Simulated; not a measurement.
# AsN: a trial structure relaxed, part 2 of 4

The task: take a trial cell of AsN to zero force and stress.

DFT PBE, scalar-relativistic, plane waves, PAW.

### Step 3. A loose first relaxation

input.yaml reads:

```yaml
crystal:
  lattice:
    - [3.07437284, 0.0, 0.0]
    - [-1.52822639, 2.667638, 0.0]
    - [0.0, 0.0, 15.0]
  atoms:
    - { symbol: As, position: [0.97873999, 0.98259599, 0.50207569] }
    - { symbol: "N", position: [0.67600653, 0.3398855, 0.49792431] }
  periodic: [true, true, false]
basis:
  ecutwfc: 420
kpoints:
  mp_grid: { grid: [6, 6, 1] }
hamiltonian:
  xc: pbe
scf:
  occupations: { method: gaussian, width: 0.1 }
  lower_state_search: "off"
output:
  forces: true
  stress: true
  eigenvalues: true
relax:
  adjacent_minimum: "off"
  f_tol: 0.04
  max_steps: 70
  cell: { stress_2d_tol: 0.16 }
```

Command:

```
dft run input.yaml --threads 1 --pin off --max-ram 2048MiB --backend cpu --events-out ev --progress --plain --runs-dir out
```

Log:

```text
Warning: crystal.periodic: the lattice vector that does not repeat stood 0.000° off the slab's normal, 15.000 Å along it as the deck builds it. The run solves the slab on a vector along the normal, 23.925 Å long, with every atom where it was (on the deck's vector they left 14.94 Å outside them, and the widest stretch free of ions among them is 0.06 Å). A fractional position that the run reports is one of the run's cell, which starts as this one, and not of the deck's: it goes into a deck with that cell's vectors. The slab on that cell runs as it stands in a deck that lists each atom with its symbol and moment, types crystal.periodic and leaves out crystal.checkpoint, crystal.saddle_side, crystal.structure_sha256, crystal.space_group, crystal.setting, crystal.reduce_to_primitive, crystal.supercell, crystal.defects and each atom's wyckoff. Where those keys changed the vectors of the plane, lay the indices of each lattice_plane and lattice_line anew on these rows. Along the normal they count this vector already. An outside_sphere can name other atoms there (type this run's as sites). In the order of the run's atom list the slab is: crystal.lattice: [[3.07437284, 0.0, 0.0], [-1.52822639, 2.667638, 0.0], [0.0, -0.0, 23.9245414]]; position: [0.97873999, 0.9825959899999999, 0.31478703077669024]; position: [0.67600653, 0.3398855, 0.3121842348041831];
Warning: RAYON_NUM_THREADS=1 ignored (pool sized by the plan → 1); use --threads N
crystal.periodic: the lattice vector that does not repeat stood 0.000° off the slab's normal, 15.000 Å along it as the deck builds it. The run solves the slab on a vector along the normal, 23.925 Å long, with every atom where it was (on the deck's vector they left 14.94 Å outside them, and the widest stretch free of ions among them is 0.06 Å). A fractional position that the run reports is one of the run's cell, which starts as this one, and not of the deck's: it goes into a deck with that cell's vectors. The slab on that cell runs as it stands in a deck that lists each atom with its symbol and moment, types crystal.periodic and leaves out crystal.checkpoint, crystal.saddle_side, crystal.structure_sha256, crystal.space_group, crystal.setting, crystal.reduce_to_primitive, crystal.supercell, crystal.defects and each atom's wyckoff. Where those keys changed the vectors of the plane, lay the indices of each lattice_plane and lattice_line anew on these rows. Along the normal they count this vector already. An outside_sphere can name other atoms there (type this run's as sites). In the order of the run's atom list the slab is: crystal.lattice: [[3.07437284, 0.0, 0.0], [-1.52822639, 2.667638, 0.0], [0.0, -0.0, 23.9245414]]; position: [0.97873999, 0.9825959899999999, 0.31478703077669024]; position: [0.67600653, 0.3398855, 0.3121842348041831];
Engine: dft, aarch64-unknown-linux-gnu
Pseudopotentials: kind: paw
Pseudopotential: As, paw, valence charge 15, recommended cutoff 420 eV (normal), As.paw
Pseudopotential: N, paw, valence charge 5, recommended cutoff 420 eV (normal), N.paw
Functional definition: PBE
  parameter kappa = 0.804
  parameter beta = 0.06672455060314922
  exchange = pbe_x(kappa = kappa, mu = beta*pi^2/3)
  correlation = pbe_c(beta = beta)
Crystal: 2 atoms, lattice volume = 196.213 Å³
Basis set: ecut = 420 eV, 3815 PW (Γ), exchange–correlation on 48×48×320 points (8 copies of the dense FFT grid, shifted against one another)
Bands: 14, of which v1, the nominal top of the filled ones, is band 10 counted from 1 (9 counted from 0)
Symmetry: 1 space group operations
Space group: P1 (ITA 1), of the structure as read, at distance tolerance 5.8e-5 Å
k-points: 20 of 36 (time reversal used)
Non-local potential: As, projectors of the file, l = 0: 2, l = 1: 2, l = 2: 3, l = 3: 1
Non-local potential: N, projectors of the file, l = 0: 2, l = 1: 2, l = 2: 1
PAW form: soft (Blöchl's): semilocal exchange-correlation on the pseudo side does not see the compensation charge
PAW one-centre angular grid: As, 590 points (default); XC on 64 Gauss nodes
PAW one-centre angular grid: N, 110 points (default); XC on 64 Gauss nodes
Initial density: superposition of atomic densities (neutral atoms: chi_scale 0, normalization atom), corrected by the library's trained network
Initial wavefunctions: pseudopotential atomic-orbital guess
Functional: x = pbe(κ = 0.804, μ = 0.2195149727645171), c = pbe(β = 0.06672455060314922)
SCF iter   1: F=—  HF=-5236.241853 eV  |F-HF|=—  |Δ(HF+E_count)|=         —  Δρ=8.57e-3  dr2=1.76e-1  ethr=1.77e-3  ⟨swp⟩=9.2  Hψ=2147  notcnv=0
preconditioner: auto → LDOS  [insulator: Δε(μ)=0.180 eV  Ē_g=11.934 eV  σ=0.100 eV  W_gap=0.63  n_scr=14 (ndim 8)  ℏωp=7.9 eV  f_vac=0.813  D(μ)=1.05/eV (n_scr^D=6)  ε∞_Penn≈1.4  β→1.0]
SCF iter   2: F=—  HF=-5236.206128 eV  |F-HF|=—  |Δ(HF+E_count)|=   3.57e-2  Δρ=3.45e-3  dr2=2.73e-2  ethr=8.79e-4  ⟨swp⟩=3.3  Hψ=650  notcnv=0
SCF iter   3: F=—  HF=-5236.208054 eV  |F-HF|=—  |Δ(HF+E_count)|=   1.93e-3  Δρ=2.86e-3  dr2=2.53e-2  ethr=1.37e-4  ⟨swp⟩=3.8  Hψ=664  notcnv=0
SCF iter   4: F=—  HF=-5236.204718 eV  |F-HF|=—  |Δ(HF+E_count)|=   3.34e-3  Δρ=9.98e-4  dr2=5.29e-3  ethr=1.27e-4  ⟨swp⟩=2.7  Hψ=481  notcnv=0
SCF iter   5: F=—  HF=-5236.204338 eV  |F-HF|=—  |Δ(HF+E_count)|=   3.81e-4  Δρ=2.63e-4  dr2=3.08e-4  ethr=2.64e-5  ⟨swp⟩=2.1  Hψ=398  notcnv=0
SCF iter   6: F=—  HF=-5236.204368 eV  |F-HF|=—  |Δ(HF+E_count)|=   2.99e-5  Δρ=6.28e-5  dr2=1.03e-5  ethr=1.54e-6  ⟨swp⟩=3.1  Hψ=540  notcnv=0
SCF iter   7: F=—  HF=-5236.204353 eV  |F-HF|=—  |Δ(HF+E_count)|=   1.43e-5  Δρ=2.35e-5  dr2=2.32e-6  ethr=5.15e-8  ⟨swp⟩=3.1  Hψ=520  notcnv=0
SCF iter   8: F=—  HF=-5236.204354 eV  |F-HF|=—  |Δ(HF+E_count)|=   5.64e-7  Δρ=6.09e-6  dr2=2.56e-7  ethr=1.16e-8  ⟨swp⟩=3.0  Hψ=427  notcnv=0
iter 9 did not close the SCF: its close was put off until two iterations running show no level that it waits for move by more than its bar (scf_convergence_deferred on its scf_iter line)
SCF iter   9: F=-5236.204354 eV  HF=-5236.204354 eV  |F-HF|=2.90e-8  |Δ(HF+E_count)|=   3.29e-7  Δρ=1.59e-6  dr2=5.87e-9  ethr=5.00e-10  ⟨swp⟩=12.2  Hψ=1663  notcnv=0
SCF iter  10: F=-5236.204354 eV  HF=-5236.204354 eV  |F-HF|=4.85e-9  |Δ(HF+E_count)|=   2.60e-8  Δρ=4.80e-7  dr2=9.30e-10  ethr=2.94e-11  ⟨swp⟩=4.4  Hψ=1185  notcnv=0
SCF 1 converged in 10 iterations: F = -5236.204354 eV  dr2 = 9.30e-10
relax step   1: F+E_penalty+E_count = -5236.20435427 eV  Δ(F+E_penalty+E_count) = +0.000e0 eV  max|allowed force component| = 1.806e0 eV/Å  Δτ_max = 0.0000 Å  P = +23.570 N/m  Ω = 196.213 Å³  fix = [c, alpha, beta]  reactions: c +0.000 N/m; alpha +0.000, beta +0.000 N/m/rad  (10 SCF iters, dr2 threshold 1.00e-7 eV, accepted)
Crystal: 2 atoms, lattice volume = 213.417 Å³
Basis set: ecut = 420 eV, 4255 PW (Γ), exchange–correlation on 48×48×320 points (8 copies of the dense FFT grid, shifted against one another)
Initial density: handed on by an earlier stage of this run
Initial wavefunctions: those handed on with the density
iter 1 solved again at ethr=5.95e-4 eV; its pass at ethr=3.10e-3 eV (dr2=1.19e-1 eV) is discarded
SCF iter   1: F=—  HF=-5237.401755 eV  |F-HF|=—  |Δ(HF+E_count)|=         —  Δρ=8.13e-3  dr2=1.19e-1  ethr=5.95e-4  ⟨swp⟩=1.4  Hψ=2570  notcnv=0
preconditioner: auto → LDOS  [metal: Δε(μ)=0.030 eV  Ē_g=12.323 eV  σ=0.100 eV  W_gap=0.17  n_scr=14 (ndim 8)  ℏωp=8.0 eV  f_vac=0.815  D(μ)=1.50/eV (n_scr^D=8)  β→1.0]
SCF iter   2: F=—  HF=-5237.384365 eV  |F-HF|=—  |Δ(HF+E_count)|=   1.74e-2  Δρ=3.60e-3  dr2=3.87e-2  ethr=5.94e-4  ⟨swp⟩=4.0  Hψ=758  notcnv=0
SCF iter   3: F=—  HF=-5237.379719 eV  |F-HF|=—  |Δ(HF+E_count)|=   4.65e-3  Δρ=1.63e-3  dr2=1.14e-2  ethr=1.94e-4  ⟨swp⟩=2.6  Hψ=595  notcnv=0
SCF iter   4: F=—  HF=-5237.378512 eV  |F-HF|=—  |Δ(HF+E_count)|=   1.21e-3  Δρ=6.94e-4  dr2=1.78e-3  ethr=5.70e-5  ⟨swp⟩=2.6  Hψ=456  notcnv=0
SCF iter   5: F=—  HF=-5237.378245 eV  |F-HF|=—  |Δ(HF+E_count)|=   2.66e-4  Δρ=2.18e-4  dr2=2.27e-4  ethr=8.89e-6  ⟨swp⟩=2.5  Hψ=491  notcnv=0
SCF iter   6: F=—  HF=-5237.378230 eV  |F-HF|=—  |Δ(HF+E_count)|=   1.52e-5  Δρ=5.22e-5  dr2=1.30e-5  ethr=1.14e-6  ⟨swp⟩=2.9  Hψ=558  notcnv=0
SCF iter   7: F=—  HF=-5237.378255 eV  |F-HF|=—  |Δ(HF+E_count)|=   2.47e-5  Δρ=1.72e-5  dr2=7.53e-7  ethr=6.48e-8  ⟨swp⟩=2.8  Hψ=453  notcnv=0
iter 8 did not close the SCF: its close was put off until two iterations running show no level that it waits for move by more than its bar (scf_convergence_deferred on its scf_iter line)
SCF iter   8: F=-5237.378256 eV  HF=-5237.378256 eV  |F-HF|=7.61e-8  |Δ(HF+E_count)|=   8.13e-7  Δρ=4.41e-6  dr2=4.24e-8  ethr=1.00e-9  ⟨swp⟩=13.6  Hψ=1934  notcnv=0
iter 9 did not close the SCF: its close was put off until two iterations running show no level that it waits for move by more than its bar (scf_convergence_deferred on its scf_iter line)
SCF iter   9: F=-5237.378256 eV  HF=-5237.378256 eV  |F-HF|=3.97e-8  |Δ(HF+E_count)|=   6.46e-8  Δρ=1.21e-6  dr2=2.92e-9  ethr=2.12e-10  ⟨swp⟩=4.0  Hψ=1262  notcnv=0
SCF iter  10: F=-5237.378256 eV  HF=-5237.378256 eV  |F-HF|=3.83e-9  |Δ(HF+E_count)|=   3.68e-8  Δρ=3.50e-7  dr2=3.43e-10  ethr=1.46e-11  ⟨swp⟩=3.5  Hψ=1109  notcnv=0
SCF 2 converged in 10 iterations: F = -5237.378256 eV  dr2 = 3.43e-10
relax step   2: F+E_penalty+E_count = -5237.37825581 eV  Δ(F+E_penalty+E_count) = -1.174e0 eV  max|allowed force component| = 2.485e0 eV/Å  Δτ_max = 0.0929 Å  P = +10.182 N/m  Ω = 213.417 Å³  energy of the carried Pulay correction = -4.463e-3 eV  fix = [c, alpha, beta]  reactions: c -0.000 N/m; alpha -0.000, beta -0.000 N/m/rad  (10 SCF iters, dr2 threshold 2.00e-7 eV, accepted)
Crystal: 2 atoms, lattice volume = 228.456 Å³
Basis set: ecut = 420 eV, 4555 PW (Γ), exchange–correlation on 48×48×320 points (8 copies of the dense FFT grid, shifted against one another)
iter 1 solved again at ethr=2.81e-3 eV; its pass at ethr=3.10e-3 eV (dr2=5.61e-1 eV) is discarded
SCF iter   1: F=—  HF=-5238.352543 eV  |F-HF|=—  |Δ(HF+E_count)|=         —  Δρ=1.24e-2  dr2=5.61e-1  ethr=2.81e-3  ⟨swp⟩=1.1  Hψ=2746  notcnv=0
preconditioner: auto → none  [insulator: Δε(μ)=0.676 eV  Ē_g=11.311 eV  σ=0.100 eV  W_gap=1.00  n_scr=12 (ndim 8)  ℏωp=7.8 eV  f_vac=0.811  D(μ)=0.00/eV (n_scr^D=0)  ε∞_Penn≈1.5]
SCF iter   2: F=—  HF=-5238.264336 eV  |F-HF|=—  |Δ(HF+E_count)|=   8.82e-2  Δρ=9.16e-3  dr2=4.87e-1  ethr=2.81e-3  ⟨swp⟩=4.2  Hψ=1008  notcnv=0
SCF iter   3: F=—  HF=-5238.204347 eV  |F-HF|=—  |Δ(HF+E_count)|=   6.00e-2  Δρ=5.97e-3  dr2=1.28e-1  ethr=2.44e-3  ⟨swp⟩=3.8  Hψ=651  notcnv=0
SCF iter   4: F=—  HF=-5238.183559 eV  |F-HF|=—  |Δ(HF+E_count)|=   2.08e-2  Δρ=2.33e-3  dr2=1.20e-2  ethr=6.41e-4  ⟨swp⟩=2.4  Hψ=542  notcnv=0
SCF iter   5: F=—  HF=-5238.182182 eV  |F-HF|=—  |Δ(HF+E_count)|=   1.38e-3  Δρ=8.32e-4  dr2=4.11e-4  ethr=6.01e-5  ⟨swp⟩=2.2  Hψ=388  notcnv=0
SCF iter   6: F=—  HF=-5238.182291 eV  |F-HF|=—  |Δ(HF+E_count)|=   1.08e-4  Δρ=1.59e-4  dr2=1.33e-5  ethr=2.05e-6  ⟨swp⟩=3.1  Hψ=558  notcnv=0
SCF iter   7: F=—  HF=-5238.182272 eV  |F-HF|=—  |Δ(HF+E_count)|=   1.81e-5  Δρ=2.93e-5  dr2=7.03e-7  ethr=6.63e-8  ⟨swp⟩=3.3  Hψ=541  notcnv=0
SCF iter   8: F=-5238.182273 eV  HF=-5238.182273 eV  |F-HF|=3.87e-8  |Δ(HF+E_count)|=   6.04e-7  Δρ=5.29e-6  dr2=6.80e-8  ethr=1.00e-9  ⟨swp⟩=12.4  Hψ=1749  notcnv=0
SCF 3 converged in 8 iterations: F = -5238.182273 eV  dr2 = 6.80e-8
relax step   3: F+E_penalty+E_count = -5238.18227299 eV  Δ(F+E_penalty+E_count) = -8.040e-1 eV  max|allowed force component| = 7.890e-1 eV/Å  Δτ_max = 0.1948 Å  P = -4.571 N/m  Ω = 228.456 Å³  energy of the carried Pulay correction = -8.069e-3 eV  fix = [c, alpha, beta]  reactions: c -0.000 N/m; alpha +0.000, beta +0.000 N/m/rad  (8 SCF iters, dr2 threshold 2.00e-7 eV, accepted)
[... 13 lines left out ...]
relax step   4: F+E_penalty+E_count = -5238.40139320 eV  Δ(F+E_penalty+E_count) = -2.191e-1 eV  max|allowed force component| = 8.658e-1 eV/Å  Δτ_max = 0.0487 Å  P = -4.822 N/m  Ω = 217.665 Å³  energy of the carried Pulay correction = -5.508e-3 eV  fix = [c, alpha, beta]  reactions: c +0.000 N/m; alpha +0.000, beta +0.000 N/m/rad  (8 SCF iters, dr2 threshold 2.00e-7 eV, accepted)
[... 14 lines left out ...]
relax step   5: F+E_penalty+E_count = -5238.48239024 eV  Δ(F+E_penalty+E_count) = -8.100e-2 eV  max|allowed force component| = 3.673e-2 eV/Å  Δτ_max = 0.0599 Å  P = -6.697 N/m  Ω = 216.129 Å³  energy of the carried Pulay correction = -5.132e-3 eV  fix = [c, alpha, beta]  reactions: c +0.000 N/m; alpha +0.000, beta +0.000 N/m/rad  (9 SCF iters, dr2 threshold 2.00e-7 eV, accepted)
[... 12 lines left out ...]
relax step   6: F+E_penalty+E_count = -5238.68763301 eV  Δ(F+E_penalty+E_count) = -2.052e-1 eV  max|allowed force component| = 1.201e-1 eV/Å  Δτ_max = 0.0324 Å  P = -5.326 N/m  Ω = 203.342 Å³  energy of the carried Pulay correction = -1.896e-3 eV  fix = [c, alpha, beta]  reactions: c +0.000 N/m; alpha +0.000, beta +0.000 N/m/rad  (7 SCF iters, dr2 threshold 2.00e-7 eV, accepted)
[... 12 lines left out ...]
relax step   7: F+E_penalty+E_count = -5238.82430380 eV  Δ(F+E_penalty+E_count) = -1.367e-1 eV  max|allowed force component| = 3.024e-1 eV/Å  Δτ_max = 0.0190 Å  P = -1.730 N/m  Ω = 188.351 Å³  energy of the carried Pulay correction = +2.172e-3 eV  fix = [c, alpha, beta]  reactions: c -0.000 N/m; alpha +0.000, beta +0.000 N/m/rad  (7 SCF iters, dr2 threshold 2.00e-7 eV, accepted)
[... 12 lines left out ...]
relax step   8: F+E_penalty+E_count = -5238.85356189 eV  Δ(F+E_penalty+E_count) = -2.926e-2 eV  max|allowed force component| = 2.840e-2 eV/Å  Δτ_max = 0.0201 Å  P = -0.079 N/m  Ω = 182.880 Å³  energy of the carried Pulay correction = +3.737e-3 eV  fix = [c, alpha, beta]  reactions: c +0.000 N/m; alpha +0.000, beta +0.000 N/m/rad  (7 SCF iters, dr2 threshold 2.00e-7 eV, accepted)
[... 10 lines left out ...]
relax step   9: F+E_penalty+E_count = -5238.85378459 eV  Δ(F+E_penalty+E_count) = -2.227e-4 eV  max|allowed force component| = 2.737e-3 eV/Å  Δτ_max = 0.0016 Å  P = -0.006 N/m  Ω = 182.592 Å³  energy of the carried Pulay correction = +3.821e-3 eV  fix = [c, alpha, beta]  reactions: c -0.000 N/m; alpha -0.000, beta -0.000 N/m/rad  (6 SCF iters, dr2 threshold 8.27e-8 eV, accepted)
Basis set: ecut = 420 eV, 3475 PW (Γ), exchange–correlation on 40×40×320 points (8 copies of the dense FFT grid, shifted against one another)
Initial wavefunctions: pseudopotential atomic-orbital guess (no wavefunctions were taken with the density)
iter 1 solved again at ethr=8.15e-7 eV; its pass at ethr=3.10e-3 eV (dr2=1.63e-4 eV) is discarded
SCF iter   1: F=—  HF=-5238.851099 eV  |F-HF|=—  |Δ(HF+E_count)|=         —  Δρ=1.01e-4  dr2=2.88e-6  ethr=8.15e-7  ⟨swp⟩=5.7  Hψ=3365  notcnv=0
preconditioner: auto → none  [insulator: Δε(μ)=1.983 eV  Ē_g=12.429 eV  σ=0.100 eV  W_gap=1.00  n_scr=14 (ndim 8)  ℏωp=8.7 eV  f_vac=0.799  D(μ)=0.00/eV (n_scr^D=0)  ε∞_Penn≈1.5]
SCF iter   2: F=—  HF=-5238.851067 eV  |F-HF|=—  |Δ(HF+E_count)|=   3.24e-5  Δρ=5.61e-5  dr2=4.95e-6  ethr=1.44e-8  ⟨swp⟩=3.4  Hψ=568  notcnv=0
SCF iter   3: F=—  HF=-5238.851069 eV  |F-HF|=—  |Δ(HF+E_count)|=   1.67e-6  Δρ=4.97e-5  dr2=8.56e-6  ethr=1.44e-8  ⟨swp⟩=3.1  Hψ=474  notcnv=0
SCF iter   4: F=—  HF=-5238.851069 eV  |F-HF|=—  |Δ(HF+E_count)|=   3.32e-7  Δρ=1.13e-5  dr2=5.06e-8  ethr=1.44e-8  ⟨swp⟩=2.6  Hψ=382  notcnv=0
SCF iter   5: F=—  HF=-5238.851069 eV  |F-HF|=—  |Δ(HF+E_count)|=   2.46e-7  Δρ=2.25e-6  dr2=2.75e-9  ethr=2.53e-10  ⟨swp⟩=3.5  Hψ=515  notcnv=0
SCF iter   6: F=—  HF=-5238.851069 eV  |F-HF|=—  |Δ(HF+E_count)|=   2.62e-9  Δρ=3.86e-7  dr2=1.83e-10  ethr=1.01e-12  ⟨swp⟩=9.4  Hψ=2034  notcnv=0
SCF iter   7: F=-5238.851069 eV  HF=-5238.851069 eV  |F-HF|=4.91e-11  |Δ(HF+E_count)|=  1.69e-10  Δρ=1.59e-7  dr2=3.10e-11  ethr=1.00e-12  ⟨swp⟩=5.2  Hψ=1029  notcnv=0
SCF 10 converged in 7 iterations: F = -5238.851069 eV  dr2 = 3.10e-11
relax step  10: F+E_penalty+E_count = -5238.85106861 eV  Δ(F+E_penalty+E_count) = +2.716e-3 eV  max|allowed force component| = 2.737e-3 eV/Å  Δτ_max = 0.0000 Å  P = -0.071 N/m  Ω = 182.592 Å³  fix = [c, alpha, beta]  reactions: c -0.000 N/m; alpha +0.000, beta +0.000 N/m/rad  stress off target by 9.96e-2 N/m on what of the cell is left free  SCF on the basis re-selected at this cell (its energy is not comparable with the rows above)  (7 SCF iters)
basis re-selected at this cell: Δ(F+E_penalty+E_count) = +2.716e-3 eV, ΔP = -0.065 N/m vs the last step (what re-selecting the basis moved, of the pressure what is left beyond the Pulay correction that the steps carried, after the strain that the cell walked since its last selection, with what the two solves' SCF thresholds leave and, on support functions, any second-order correction that the steps lacked; it is no measure of the basis error at this ecutwfc). The dense FFT grid was sized anew with the basis: this SCF ran on 20×20×160 points, the steps before it on 24×24×160, so part of this shift can come from that change (see relax.cell in the input reference). This SCF's stress stands 9.96e-2 N/m from its target on what of the cell is left free (relax.cell.stress_2d_tol is 1.60e-1 N/m) and its largest allowed force component is 2.74e-3 eV/Å (relax.f_tol is 4.00e-2 eV/Å): within both
SCF converged after 7 iterations
Free energy (F): -5238.851069 eV
Harris-Foulkes:  -5238.851069 eV  (|F-HF|=4.91e-11)
Internal energy: -5238.851069 eV  (E = F + TS)
E sigma→0 (E₀):  -5238.851069 eV
Fermi energy:    -5.639993 eV
--- Per-component energies (eV) ---
  E_band       = -554.255052
  E_kinetic    = 229.926746
  E_local      = -26654.119533  (includes V_loc(G=0)·N_el)
  E_nonlocal   = -623.011036
  E_hartree    = 13217.393062
  E_xc         = -138.248606
  E_vxc        = -154.163189  (∫ρ·V_xc dr)
  E_paw        = -1962.603620  (= ΣΔE_a)
  E_vpaw       = 212.325631  (= ΣTr[D̂ρ^β])
  E_aug_tail   = 0.000094  (compensation charges beyond the density's cutoff)
  E_ewald      = 10691.811825
  E_smearing   = -0.000000  (= −TS)
  E_closure    = 0.000000  (closes the sum)
  Σ components = -5238.851069   (vs F -5238.851069, Δ=0.00e0)
--- Forces (eV/Å), atoms counted from 1 ---
  atom   1  As     0.00011008     0.00273727    -0.00237692
  atom   2  N     -0.00011030    -0.00273748     0.00237466
  max |Σ_I F_I| component: 2.26e-6 eV/Å
--- 2D stress c σ (N/m, compression-positive) ---
       -0.044435       0.009227      -0.000000
        0.009227      -0.098098      -0.000000
       -0.000000      -0.000000      -0.000000
  P = ½ c Tr σ = -0.0713 N/m
--- Band table (eV; the first three rows and the last of 20) ---
  k-point 0: bands = ["-42.3484", "-42.3482", "-42.2071", "-42.2071", "-42.1929", "-24.3502", "-14.2700", "-8.1626", "-8.1562", "-7.0102", "-4.0438", "-1.2199 (-1.2357°)", "-0.2280", "-0.2204"]
  k-point 1: bands = ["-42.3507", "-42.3376", "-42.2129", "-42.2085", "-42.1860", "-23.8561", "-14.1210", "-10.2625", "-8.7170", "-6.7379", "-2.9302", "-1.5117 (-1.5118°)", "-0.4721", "0.2089"]
  k-point 2: bands = ["-42.3562", "-42.3164", "-42.2241", "-42.2112", "-42.1719", "-22.5013", "-15.3917", "-11.2003", "-9.6175", "-6.8669", "-4.2768", "-0.9465", "0.5170", "1.1855"]
  k-point 19: bands = ["-42.3593", "-42.3058", "-42.2297", "-42.2126", "-42.1647", "-21.3325", "-17.0854", "-10.2724", "-10.0046", "-7.8698", "-4.6482", "-0.9458", "0.4930", "2.6618"]
  ° read free of the cell's end (the report's vacuum.weakly_bound_levels)
--- Relaxed structure (9 steps of the walk, 9 accepted, 1 SCFs on fresh bases) ---
  F+E_penalty+E_count = -5238.85106861 eV   max|allowed force component| = 2.737e-3 eV/Å   (the final SCF, on the basis selected at the relaxed cell)
  cell:  # Å, volume = 182.5916 Å³
    - [2.9676045742059523, -0.005327713573258387, -1.88307422554824e-111]
    - [-1.479776290427868, 2.574420659235514, 7.544643257738317e-114]
    - [-1.4653943946630042e-110, -8.327232453148736e-111, 23.9245414]
  atoms:
    - { symbol: As, position: [0.99399918230901, 0.9945066775565505, 0.3333119353504721] }
    - { symbol: N, position: [0.6607473376909901, 0.32797481244344956, 0.2936593302304012] }
```

Wall time 58 s (1 thread of Arm Neoverse V2, shared host); peak memory 0.39 GiB.

Step by step:

```csv
step,energy from step 1 (eV/cell),largest force component (eV/Å),area (Å²)
1,0.0000,1.8062,8.201
2,-1.1739,2.4848,8.920
3,-1.9779,0.7890,9.549
4,-2.1970,0.8658,9.098
5,-2.2780,0.0367,9.034
6,-2.4833,0.1201,8.499
7,-2.6199,0.3024,7.873
8,-2.6492,0.0284,7.644
9,-2.6494,0.0027,7.632
10,-2.6467,0.0027,7.632
```

Step 1 is the start. The plane-wave basis is chosen anew at step 10, where the geometry repeats and the energy can jump. The program itself set the box along c to 23.9 Å, to cut off the images.

```csv
,before,after
a (Å),3.074,2.968
b (Å),3.074,2.969
γ (°),119.8,120.0
area (Å²/atom),4.10,3.82
thickness between outermost nuclei (Å),0.06,0.95
shortest distance (Å),1.716,1.959
layer group,p1 (No. 1),p3m1 (No. 69)
```

[end of part 2 of 4]
